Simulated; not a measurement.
# MgO (Fm-3m): G0W0 quasiparticle calculation in Python

How far does GW move the levels of MgO (Fm-3m)? A script is to give a G0W0 quasiparticle calculation; the system is MgO (Fm-3m).

The COD entry's cell or inner coordinates are ideal or old and differ from later refinements, so a difference from it is no clean test against experiment.

Program: the Python package of the program. Level of theory: G0W0 on DFT LDA, plane waves, PAW. These are calculated values, not measurements.

## 1. The structure

The structure is cubic, space group Fm-3m (No. 225). Conventional cell: a = 4.217 Å, b = 4.217 Å, c = 4.217 Å, α = 90.00°, β = 90.00°, γ = 90.00°. Mg (site symmetry m-3m) is surrounded by 6 O at 2.11 Å. O (site symmetry m-3m) is surrounded by 6 Mg at 2.11 Å.

No structure file is read: the coordinates are typed or built in the script.

## 2. The script

The input, mgo.py:

```python
import warnings

import dft as az


def main() -> None:
    warnings.simplefilter("ignore", az.DeckWarning)

    lattice = az.Lattice.of(
        (0.0, 2.1085, 2.1085),
        (2.1085, 0.0, 2.1085),
        (2.1085, 2.1085, 0.0),
    )
    sites = [
        ("Mg", (0.0, 0.0, 0.0)),
        ("O", (0.5, 0.5, 0.5)),
    ]
    crystal = az.Crystal(lattice=lattice)
    for symbol, position in sites:
        crystal = crystal.atom(symbol, position)

    base = crystal.calculation()
    base = base.functional("lda")
    base = base.pseudopotentials("paw").kpoints(5, 5, 5)
    base = base.occupations("fixed")
    base = base.gw(empty_bands=40, screening_cutoff=100, quasiparticle_bands=("v2", "c2"))
    events = []
    outcome = base.session().plan().execute(on_event=events.append, runs_dir="gw_run")
    gw = next(e["data"] for e in events if e["event"] == "gw_qp")
    top = gw["frontier_bands"]["highest_filled_band"]
    print(" k band    E_KS   Sigma_x  Sigma_c     Vxc      Z    E_QP (eV)")
    for qp in gw["qp"]:
        print(f"{qp['ik']:2d} {qp['band']:4d} {qp['eps_ks_ev']:7.3f} {qp['sigma_x_ev']:9.3f} {qp['sigma_c_at_ks_ev']:8.3f} {qp['vxc_ev']:8.3f} {qp['z']:6.3f} {qp['e_qp_ev']:8.3f}")
    for key, label in (("eps_ks_ev", "Kohn-Sham"), ("e_qp_ev", "G0W0")):
        filled = max(qp[key] for qp in gw["qp"] if qp["band"] <= top)
        empty = min(qp[key] for qp in gw["qp"] if qp["band"] > top)
        print(f"{label} gap on the mesh: {empty - filled:.3f} eV")
    print("static dielectric eigenvalues (RPA, this mesh):", [round(e, 3) for e in gw["screening"][0]["eps_tensor_eigenvalues"]])


if __name__ == "__main__":
    main()
```

## 3. Launch

Launch:

```sh
$ python mgo.py
```

**Question.** What results will this script give? Wanted: free energy of the DFT start; gap on the mesh; quasiparticle gap.

The runs gave:

| quantity | value |
| --- | --- |
| free energy of the DFT start | -2460.0470 eV (-1230.0235 eV/atom) |
| gap on the mesh (DFT) | 4.62 eV |
| quasiparticle gap | 6.971 eV |

**Reading.** Measured gap of MgO: 7.83 eV (quoted in “Electronic structure of alkaline earth and post-transition metal oxides”, 2009, arxiv:0908.1581). This calculation gives 6.97 eV (-11.0 %). That is the quasiparticle gap on this mesh. On the mesh the gap is 4.62 eV; the true edges may lie between its points. Energy and stress may still move on a finer k-point mesh. Of the deposited cell: the entry's cell lengths or inner coordinates differ somewhat from later room-temperature determinations. Mesh, empty bands and screening cutoff are small, so the quasiparticle gap isn't converged, and it is read on the mesh points alone.

**Sources of the measured values.**

From “Electronic structure of alkaline earth and post-transition metal oxides”, 2009, arxiv:0908.1581, for a bulk crystal of MgO: band gap 7.83 eV.

Run times: of two timed runs behind this (inputs of 2 atoms), the shorter took 5.2 s of wall time and the longer 5.9 s, on one thread of Arm Neoverse V1. The hosts were shared, so the times are rough. The program was a development build.
